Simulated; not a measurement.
**ScCu: response to a shear that moves c along a**

How does ScCu answer a shear that moves c along a between +0 and +6 %? At each strain the cell is held and the atoms relax, within the symmetry that is left.

Method: DFT r2SCAN, scalar-relativistic, plane waves, PAW.

2 further runs of the same task are left out: 2 set aside as unsound or not needed.

**1. The starting structure**

It takes space group Pm-3m (No. 221, cubic). The conventional cell has a = 3.237 Å, b = 3.237 Å, c = 3.237 Å, α = 90.00°, β = 90.00°, γ = 90.00°. Around Sc (site symmetry m-3m) lie 8 Cu at 2.80 Å. Cu (site symmetry m-3m) is surrounded by 8 Sc at 2.80 Å.

Structure file:

```xyz
2
Lattice="3.2370 0.0000 0.0000 0.0000 3.2370 0.0000 0.0000 0.0000 3.2370" Properties=species:S:1:pos:R:3 pbc="T T T"
Sc    1.6185    1.6185    1.6185
Cu    0.0000    0.0000    0.0000
```

It is the result of an earlier relaxation at this level (volume 16.96 Å³/atom; gap on the mesh: none (metal)).

**2. Zero strain**

input.yaml

```yaml
crystal:
  lattice:
    - [3.2370178437, 0.0, 0.0]
    - [0.0, 3.2370178437, 0.0]
    - [0.0, 0.0, 3.2370178437]
  atoms:
    - { symbol: Sc, position: [0.5, 0.5, 0.5] }
    - { symbol: Cu, position: [0.0, 0.0, 0.0] }
basis:
  ecutwfc: 500
kpoints:
  mp_grid: { grid: [16, 16, 16] }
hamiltonian:
  xc: r2scan
scf:
  occupations: { method: gaussian, width: 0.1 }
output:
  forces: true
  stress: true
  eigenvalues: true
```

The run is started by

```sh
> dft run input.yaml --threads 1 --pin off --max-ram 2560MiB --backend cpu --events-out ev --progress --plain --runs-dir out
```

Output:

```text
Warning: RAYON_NUM_THREADS=1 ignored (pool sized by the plan → 1); use --threads N
Engine: dft, aarch64-unknown-linux-gnu
Pseudopotentials: kind: paw
Pseudopotential: Sc, paw, valence charge 11, recommended cutoff 500 eV (meta_gga), Sc.paw
Pseudopotential: Cu, paw, valence charge 19, recommended cutoff 500 eV (meta_gga), Cu.paw
Functional definition: r2SCAN
  parameter k0 = 0.174
  parameter k1 = 0.065
  parameter a1 = 4.9479
  exchange = r2scan_x(k0 = k0, k1 = k1, a1 = a1)
  correlation = r2scan_c
Crystal: 2 atoms, lattice volume = 33.918 Å³
Basis set: ecut = 500 eV, 847 PW (Γ), exchange–correlation on 96×96×96 points (64 copies of the dense FFT grid, shifted against one another)
Bands: 19, of which v1, the nominal top of the filled ones, is band 15 counted from 1 (14 counted from 0)
Symmetry: 48 space group operations
Space group: Pm-3m (ITA 221), of the structure as read, at distance tolerance 3.2e-5 Å
k-points: 165 of 4096
Non-local potential: Sc, projectors of the file, l = 0: 3, l = 1: 2, l = 2: 3, l = 3: 1
Non-local potential: Cu, projectors of the file, l = 0: 3, l = 1: 2, l = 2: 3, l = 3: 1
PAW form: soft (Blöchl's): semilocal exchange-correlation on the pseudo side does not see the compensation charge
PAW frozen core: Sc, regenerated for the run's functional (the file was generated under x = pbe(κ = 0.804, μ = 0.2195149727645171), c = pbe(β = 0.06672455060314922))
PAW frozen core: Cu, regenerated for the run's functional (the file was generated under x = pbe(κ = 0.804, μ = 0.2195149727645171), c = pbe(β = 0.06672455060314922))
PAW one-centre angular grid: Sc, 590 points (default); XC on 160 Gauss nodes
PAW one-centre angular grid: Cu, 590 points (default); XC on 160 Gauss nodes
Initial density: superposition of atomic densities (neutral atoms: chi_scale 0, normalization atom), corrected by the library's trained network
Initial wavefunctions: pseudopotential atomic-orbital guess
Functional: x = r2scan, c = r2scan; τ floored in thin density (d = 2e-4 eV/Å³)
SCF iter   1: F=—  HF=-8772.418110 eV  |F-HF|=—  |Δ(HF+E_count)|=         —  Δρ=3.54e-2  dr2=3.81e-1  dr2_τ=5.58e-3  ethr=1.77e-3  ⟨swp⟩=3.1  Hψ=11852  notcnv=0
preconditioner: auto → none  [metal: Δε(μ)=0.023 eV  Ē_g=5.651 eV  σ=0.100 eV  W_gap=0.13  n_scr=6 (ndim 8)  ℏωp=23.9 eV  f_vac=0.000  D(μ)=1.20/eV (n_scr^D=6)  sad-step TF]
SCF iter   2: F=—  HF=-8772.433359 eV  |F-HF|=—  |Δ(HF+E_count)|=   1.52e-2  Δρ=2.89e-2  dr2=1.45e-1  dr2_τ=2.81e-3  ethr=1.27e-3  ⟨swp⟩=2.0  Hψ=6119  notcnv=0  defer=21
SCF iter   3: F=—  HF=-8772.390560 eV  |F-HF|=—  |Δ(HF+E_count)|=   4.28e-2  Δρ=3.25e-3  dr2=3.54e-3  dr2_τ=4.14e-4  ethr=4.85e-4  ⟨swp⟩=2.0  Hψ=4844  notcnv=0  defer=21
SCF iter   4: F=—  HF=-8772.390439 eV  |F-HF|=—  |Δ(HF+E_count)|=   1.21e-4  Δρ=1.78e-3  dr2=4.84e-4  dr2_τ=5.54e-5  ethr=1.18e-5  ⟨swp⟩=1.3  Hψ=4821  notcnv=0  defer=20
SCF iter   5: F=—  HF=-8772.390703 eV  |F-HF|=—  |Δ(HF+E_count)|=   2.64e-4  Δρ=1.28e-3  dr2=3.24e-4  dr2_τ=1.18e-5  ethr=1.61e-6  ⟨swp⟩=2.0  Hψ=4061  notcnv=0  defer=20
SCF iter   6: F=—  HF=-8772.390764 eV  |F-HF|=—  |Δ(HF+E_count)|=   6.14e-5  Δρ=8.36e-5  dr2=1.03e-6  dr2_τ=1.74e-7  ethr=1.08e-6  ⟨swp⟩=2.0  Hψ=4200  notcnv=0  defer=20
SCF iter   7: F=—  HF=-8772.390750 eV  |F-HF|=—  |Δ(HF+E_count)|=   1.43e-5  Δρ=2.28e-5  dr2=1.34e-7  dr2_τ=4.44e-9  ethr=3.33e-10  ⟨swp⟩=6.0  Hψ=13545  notcnv=0
SCF iter   8: F=-8772.390750 eV  HF=-8772.390750 eV  |F-HF|=5.35e-10  |Δ(HF+E_count)|=   2.26e-9  Δρ=2.87e-6  dr2=1.61e-9  dr2_τ=1.74e-10  ethr=3.33e-10  ⟨swp⟩=3.8  Hψ=8540  notcnv=0
SCF 1 converged in 8 iterations: F = -8772.390750 eV  dr2 = 1.61e-9
SCF converged after 8 iterations
Free energy (F): -8772.390750 eV
Harris-Foulkes:  -8772.390750 eV  (|F-HF|=5.35e-10)
Internal energy: -8772.384742 eV  (E = F + TS)
E sigma→0 (E₀):  -8772.387746 eV
Entropy (-TS):   -0.006009 eV (-3.004 meV/atom)
Fermi energy:    12.851205 eV
--- Per-component energies (eV) ---
  E_band       = -608.628345
  E_kinetic    = 560.715726
  E_local      = -5600.176942  (includes V_loc(G=0)·N_el)
  E_nonlocal   = 470.262967
  E_hartree    = 2406.788688
  E_xc         = -184.839805
  E_vxc        = -268.094824  (∫ρ·V_xc dr)
  E_paw        = -2637.232856  (= ΣΔE_a)
  E_vpaw       = -603.693239  (= ΣTr[D̂ρ^β])
  E_aug_tail   = 0.000148  (compensation charges beyond the density's cutoff)
  E_vtau       = 18.783636  (kinetic-family band-sum trace: ∫τ·v_τ [+ j·A + Jᵃ·Aᵃ] dr)
  E_ewald      = -3787.363068
  E_core_change = -0.539600  (= ΣΔE_core)
  E_smearing   = -0.006009  (= −TS)
  E_closure    = -0.000000  (closes the sum)
  Σ components = -8772.390750   (vs F -8772.390750, Δ=0.00e0)
--- Forces (eV/Å), atoms counted from 1 ---
  atom   1  Sc     0.00000000    -0.00000000    -0.00000000
  atom   2  Cu    -0.00000000     0.00000000     0.00000000
  max |Σ_I F_I| component: 8.35e-30 eV/Å
--- Stress (GPa, compression-positive) ---
       -0.055061      -0.000000      -0.000000
        0.000000      -0.055061       0.000000
        0.000000       0.000000      -0.055061
  P = ⅓ Tr σ = -0.0551 GPa (-0.551 kbar)
--- Band table (eV; the first three rows and the last of 165) ---
  k-point 0: bands = ["-104.0297", "-59.8307", "-59.8307", "-59.8307", "-38.9696", "-16.4896", "-16.4896", "-16.4896", "5.2815", "8.8307", "8.8307", "9.7605", "9.7605", "9.7605", "13.5760", "13.5760", "16.3174", "16.3174", "16.3174"]
  k-point 1: bands = ["-104.0297", "-59.8308", "-59.8306", "-59.8306", "-38.9688", "-16.4993", "-16.4888", "-16.4888", "5.3491", "8.8457", "8.8488", "9.7554", "9.7554", "9.7642", "13.5690", "13.5692", "16.1970", "16.1970", "16.3141"]
  k-point 2: bands = ["-104.0297", "-59.8311", "-59.8306", "-59.8306", "-38.9662", "-16.5267", "-16.4865", "-16.4865", "5.5496", "8.8890", "8.9002", "9.7410", "9.7410", "9.7751", "13.5253", "13.5493", "15.8984", "15.8984", "16.3045"]
  k-point 164: bands = ["-104.0294", "-59.8331", "-59.8331", "-59.8331", "-38.9025", "-16.6693", "-16.6693", "-16.6693", "9.2481", "9.2481", "9.2481", "10.1285", "10.1285", "11.2842", "11.2842", "11.2842", "16.2664", "17.1083", "17.1083"]
```

Run time: 10 s. Hardware: 1 thread of Arm Neoverse V2, shared host; peak memory 0.46 GiB.

The crystal is set up in a cell of 2 atoms whose axes suit the strains; its energy is the zero of the series.

**3. At +1.0 %**

input.yaml, as its differences from that of step 2:

```diff
@@ -4,3 +4,3 @@
     - [0.0, 3.2370178437, 0.0]
-    - [0.0, 0.0, 3.2370178437]
+    - [0.0323701784, 0.0, 3.2370178437]
   atoms:
```

The run is started by

```sh
> dft run input.yaml --threads 1 --pin off --max-ram 2560MiB --backend cpu --events-out ev --progress --plain --runs-dir out
```

Output:

```text
Warning: RAYON_NUM_THREADS=1 ignored (pool sized by the plan → 1); use --threads N
[... 10 set-up lines as earlier in the session ...]
Crystal: 2 atoms, lattice volume = 33.918 Å³
Basis set: ecut = 500 eV, 855 PW (Γ), exchange–correlation on 96×96×96 points (64 copies of the dense FFT grid, shifted against one another)
Bands: 19, of which v1, the nominal top of the filled ones, is band 15 counted from 1 (14 counted from 0)
Symmetry: 4 space group operations
Space group: P2/m (ITA 10), of the structure as read, at distance tolerance 3.2e-5 Å
k-points: 1170 of 4096
[... 10 set-up lines as earlier in the session ...]
SCF iter   1: F=—  HF=-8772.417611 eV  |F-HF|=—  |Δ(HF+E_count)|=         —  Δρ=3.54e-2  dr2=3.81e-1  dr2_τ=5.58e-3  ethr=1.77e-3  ⟨swp⟩=3.1  Hψ=83917  notcnv=0
preconditioner: auto → none  [metal: Δε(μ)=0.011 eV  Ē_g=5.651 eV  σ=0.100 eV  W_gap=0.06  n_scr=6 (ndim 8)  ℏωp=23.9 eV  f_vac=0.000  D(μ)=1.19/eV (n_scr^D=6)  sad-step TF]
SCF iter   2: F=—  HF=-8772.432852 eV  |F-HF|=—  |Δ(HF+E_count)|=   1.52e-2  Δρ=2.89e-2  dr2=1.45e-1  dr2_τ=2.81e-3  ethr=1.27e-3  ⟨swp⟩=2.0  Hψ=43424  notcnv=0  defer=103
SCF iter   3: F=—  HF=-8772.390049 eV  |F-HF|=—  |Δ(HF+E_count)|=   4.28e-2  Δρ=3.25e-3  dr2=3.55e-3  dr2_τ=4.14e-4  ethr=4.85e-4  ⟨swp⟩=2.0  Hψ=34400  notcnv=0  defer=103
SCF iter   4: F=—  HF=-8772.389932 eV  |F-HF|=—  |Δ(HF+E_count)|=   1.17e-4  Δρ=1.78e-3  dr2=4.86e-4  dr2_τ=5.54e-5  ethr=1.18e-5  ⟨swp⟩=1.3  Hψ=33882  notcnv=0  defer=101
SCF iter   5: F=—  HF=-8772.390196 eV  |F-HF|=—  |Δ(HF+E_count)|=   2.64e-4  Δρ=1.28e-3  dr2=3.23e-4  dr2_τ=1.18e-5  ethr=1.62e-6  ⟨swp⟩=2.0  Hψ=28859  notcnv=0  defer=101
SCF iter   6: F=—  HF=-8772.390258 eV  |F-HF|=—  |Δ(HF+E_count)|=   6.14e-5  Δρ=8.44e-5  dr2=1.06e-6  dr2_τ=1.75e-7  ethr=1.08e-6  ⟨swp⟩=2.0  Hψ=29887  notcnv=0  defer=101
SCF iter   7: F=—  HF=-8772.390239 eV  |F-HF|=—  |Δ(HF+E_count)|=   1.90e-5  Δρ=2.33e-5  dr2=1.39e-7  dr2_τ=4.48e-9  ethr=3.33e-10  ⟨swp⟩=6.0  Hψ=96238  notcnv=0
SCF iter   8: F=-8772.390239 eV  HF=-8772.390239 eV  |F-HF|=6.15e-10  |Δ(HF+E_count)|=   2.83e-9  Δρ=2.99e-6  dr2=1.76e-9  dr2_τ=1.79e-10  ethr=3.33e-10  ⟨swp⟩=3.7  Hψ=60619  notcnv=0
SCF 1 converged in 8 iterations: F = -8772.390239 eV  dr2 = 1.76e-9
SCF converged after 8 iterations
Free energy (F): -8772.390239 eV
Harris-Foulkes:  -8772.390239 eV  (|F-HF|=6.15e-10)
Internal energy: -8772.384290 eV  (E = F + TS)
E sigma→0 (E₀):  -8772.387264 eV
Entropy (-TS):   -0.005948 eV (-2.974 meV/atom)
Fermi energy:    12.851349 eV
--- Per-component energies (eV) ---
  E_band       = -608.632459
  E_kinetic    = 560.717492
  E_local      = -5600.239804  (includes V_loc(G=0)·N_el)
  E_nonlocal   = 470.265047
  E_hartree    = 2406.817668
  E_xc         = -184.839977
  E_vxc        = -268.095077  (∫ρ·V_xc dr)
  E_paw        = -2637.234369  (= ΣΔE_a)
  E_vpaw       = -603.695920  (= ΣTr[D̂ρ^β])
  E_aug_tail   = 0.000154  (compensation charges beyond the density's cutoff)
  E_vtau       = 18.783657  (kinetic-family band-sum trace: ∫τ·v_τ [+ j·A + Jᵃ·Aᵃ] dr)
  E_ewald      = -3787.330901
  E_core_change = -0.539600  (= ΣΔE_core)
  E_smearing   = -0.005948  (= −TS)
  E_closure    = 0.000000  (closes the sum)
  Σ components = -8772.390239   (vs F -8772.390239, Δ=0.00e0)
--- Forces (eV/Å), atoms counted from 1 ---
  atom   1  Sc     0.00000000     0.00000000     0.00000000
  atom   2  Cu     0.00000000     0.00000000     0.00000000
  max |Σ_I F_I| component: 0.00e0 eV/Å
--- Stress (GPa, compression-positive) ---
       -0.057518       0.000000      -0.485118
        0.000000      -0.044471       0.000000
       -0.485118       0.000000      -0.051669
  P = ⅓ Tr σ = -0.0512 GPa (-0.512 kbar)
--- Band table (eV; the first three rows and the last of 1170) ---
  k-point 0: bands = ["-104.0300", "-59.8356", "-59.8309", "-59.8262", "-38.9695", "-16.4907", "-16.4896", "-16.4883", "5.2816", "8.8302", "8.8307", "9.7459", "9.7600", "9.7742", "13.5762", "13.5766", "16.3165", "16.3166", "16.3185"]
  k-point 1: bands = ["-104.0300", "-59.8356", "-59.8309", "-59.8263", "-38.9687", "-16.4993", "-16.4888", "-16.4886", "5.3492", "8.8454", "8.8486", "9.7448", "9.7549", "9.7740", "13.5694", "13.5696", "16.1964", "16.1971", "16.3142"]
  k-point 2: bands = ["-104.0300", "-59.8358", "-59.8309", "-59.8264", "-38.9661", "-16.5267", "-16.4865", "-16.4864", "5.5497", "8.8887", "8.9000", "9.7362", "9.7406", "9.7791", "13.5257", "13.5495", "15.8981", "15.8985", "16.3046"]
  k-point 1169: bands = ["-104.0297", "-59.8380", "-59.8334", "-59.8287", "-38.9024", "-16.6704", "-16.6692", "-16.6677", "9.2461", "9.2479", "9.2498", "10.1281", "10.1283", "11.2600", "11.2843", "11.3087", "16.2646", "17.1079", "17.1082"]
```

Wall time 69 s (1 thread of Arm Neoverse V2, shared host); peak memory 1 GiB.

The cell is held at each strain. Atoms start from the nearest strain of the same sign that is done. Symmetry fixes all atoms here, so a single point is enough.

**4. Strain +2.0 %**

input.yaml, as its differences from that of step 3:

```diff
@@ -4,3 +4,3 @@
     - [0.0, 3.2370178437, 0.0]
-    - [0.0323701784, 0.0, 3.2370178437]
+    - [0.0647403569, 0.0, 3.2370178437]
   atoms:
```

The run is started by

```sh
> dft run input.yaml --threads 1 --pin off --max-ram 2560MiB --backend cpu --events-out ev --progress --plain --runs-dir out
```

Output:

```text
Warning: RAYON_NUM_THREADS=1 ignored (pool sized by the plan → 1); use --threads N
[... 10 set-up lines as earlier in the session ...]
Crystal: 2 atoms, lattice volume = 33.918 Å³
Basis set: ecut = 500 eV, 863 PW (Γ), exchange–correlation on 96×96×96 points (64 copies of the dense FFT grid, shifted against one another)
Bands: 19, of which v1, the nominal top of the filled ones, is band 15 counted from 1 (14 counted from 0)
[... 2 set-up lines as earlier in the session ...]
k-points: 1170 of 4096
[... 10 set-up lines as earlier in the session ...]
SCF iter   1: F=—  HF=-8772.416075 eV  |F-HF|=—  |Δ(HF+E_count)|=         —  Δρ=3.54e-2  dr2=3.82e-1  dr2_τ=5.59e-3  ethr=1.77e-3  ⟨swp⟩=3.1  Hψ=83932  notcnv=0
preconditioner: auto → none  [metal: Δε(μ)=0.001 eV  Ē_g=5.652 eV  σ=0.100 eV  W_gap=0.01  n_scr=6 (ndim 8)  ℏωp=23.9 eV  f_vac=0.000  D(μ)=1.17/eV (n_scr^D=6)  sad-step TF]
SCF iter   2: F=—  HF=-8772.431322 eV  |F-HF|=—  |Δ(HF+E_count)|=   1.52e-2  Δρ=2.89e-2  dr2=1.45e-1  dr2_τ=2.81e-3  ethr=1.27e-3  ⟨swp⟩=2.0  Hψ=43424  notcnv=0  defer=103
SCF iter   3: F=—  HF=-8772.388484 eV  |F-HF|=—  |Δ(HF+E_count)|=   4.28e-2  Δρ=3.26e-3  dr2=3.58e-3  dr2_τ=4.12e-4  ethr=4.84e-4  ⟨swp⟩=2.0  Hψ=34398  notcnv=0  defer=103
SCF iter   4: F=—  HF=-8772.388366 eV  |F-HF|=—  |Δ(HF+E_count)|=   1.18e-4  Δρ=1.79e-3  dr2=4.91e-4  dr2_τ=5.55e-5  ethr=1.19e-5  ⟨swp⟩=1.3  Hψ=33828  notcnv=0  defer=101
SCF iter   5: F=—  HF=-8772.388631 eV  |F-HF|=—  |Δ(HF+E_count)|=   2.65e-4  Δρ=1.28e-3  dr2=3.23e-4  dr2_τ=1.18e-5  ethr=1.64e-6  ⟨swp⟩=2.0  Hψ=28847  notcnv=0  defer=101
SCF iter   6: F=—  HF=-8772.388693 eV  |F-HF|=—  |Δ(HF+E_count)|=   6.17e-5  Δρ=8.52e-5  dr2=1.10e-6  dr2_τ=1.75e-7  ethr=1.08e-6  ⟨swp⟩=2.0  Hψ=29884  notcnv=0  defer=101
SCF iter   7: F=—  HF=-8772.388674 eV  |F-HF|=—  |Δ(HF+E_count)|=   1.84e-5  Δρ=2.36e-5  dr2=1.44e-7  dr2_τ=4.48e-9  ethr=3.33e-10  ⟨swp⟩=6.0  Hψ=96442  notcnv=0
SCF iter   8: F=-8772.388674 eV  HF=-8772.388674 eV  |F-HF|=8.00e-10  |Δ(HF+E_count)|=   3.50e-9  Δρ=3.18e-6  dr2=2.04e-9  dr2_τ=1.83e-10  ethr=3.33e-10  ⟨swp⟩=3.7  Hψ=60286  notcnv=0
SCF 1 converged in 8 iterations: F = -8772.388674 eV  dr2 = 2.04e-9
SCF converged after 8 iterations
Free energy (F): -8772.388674 eV
Harris-Foulkes:  -8772.388674 eV  (|F-HF|=8.00e-10)
Internal energy: -8772.382829 eV  (E = F + TS)
E sigma→0 (E₀):  -8772.385752 eV
Entropy (-TS):   -0.005845 eV (-2.923 meV/atom)
Fermi energy:    12.851701 eV
--- Per-component energies (eV) ---
  E_band       = -608.645314
  E_kinetic    = 560.722684
  E_local      = -5600.427513  (includes V_loc(G=0)·N_el)
  E_nonlocal   = 470.271324
  E_hartree    = 2406.903971
  E_xc         = -184.840524
  E_vxc        = -268.095894  (∫ρ·V_xc dr)
  E_paw        = -2637.238939  (= ΣΔE_a)
  E_vpaw       = -603.704152  (= ΣTr[D̂ρ^β])
  E_aug_tail   = 0.000153  (compensation charges beyond the density's cutoff)
  E_vtau       = 18.783736  (kinetic-family band-sum trace: ∫τ·v_τ [+ j·A + Jᵃ·Aᵃ] dr)
  E_ewald      = -3787.234385
  E_core_change = -0.539600  (= ΣΔE_core)
  E_smearing   = -0.005845  (= −TS)
  E_closure    = 0.000000  (closes the sum)
  Σ components = -8772.388674   (vs F -8772.388674, Δ=0.00e0)
--- Forces (eV/Å), atoms counted from 1 ---
  atom   1  Sc     0.00000000     0.00000000     0.00000000
  atom   2  Cu     0.00000000     0.00000000     0.00000000
  max |Σ_I F_I| component: 0.00e0 eV/Å
--- Stress (GPa, compression-positive) ---
       -0.063673       0.000000      -1.000495
        0.000000      -0.013856       0.000000
       -1.000495       0.000000      -0.039106
  P = ⅓ Tr σ = -0.0389 GPa (-0.389 kbar)
--- Band table (eV; the first three rows and the last of 1170) ---
  k-point 0: bands = ["-104.0308", "-59.8409", "-59.8317", "-59.8224", "-38.9693", "-16.4915", "-16.4896", "-16.4870", "5.2818", "8.8287", "8.8307", "9.7305", "9.7586", "9.7870", "13.5769", "13.5782", "16.3142", "16.3158", "16.3199"]
  k-point 1: bands = ["-104.0307", "-59.8410", "-59.8317", "-59.8225", "-38.9684", "-16.4994", "-16.4888", "-16.4879", "5.3494", "8.8442", "8.8484", "9.7300", "9.7536", "9.7862", "13.5700", "13.5711", "16.1944", "16.1973", "16.3147"]
  k-point 2: bands = ["-104.0307", "-59.8411", "-59.8317", "-59.8226", "-38.9658", "-16.5265", "-16.4865", "-16.4860", "5.5499", "8.8876", "8.8995", "9.7252", "9.7394", "9.7876", "13.5268", "13.5499", "15.8971", "15.8986", "16.3049"]
  k-point 1169: bands = ["-104.0304", "-59.8433", "-59.8342", "-59.8249", "-38.9021", "-16.6713", "-16.6693", "-16.6660", "9.2436", "9.2470", "9.2510", "10.1269", "10.1275", "11.2362", "11.2846", "11.3334", "16.2592", "17.1067", "17.1078"]
```

Run time: 69 s. Hardware: 1 thread of Arm Neoverse V2, shared host; peak memory 1 GiB.

[end of part 1 of 2]
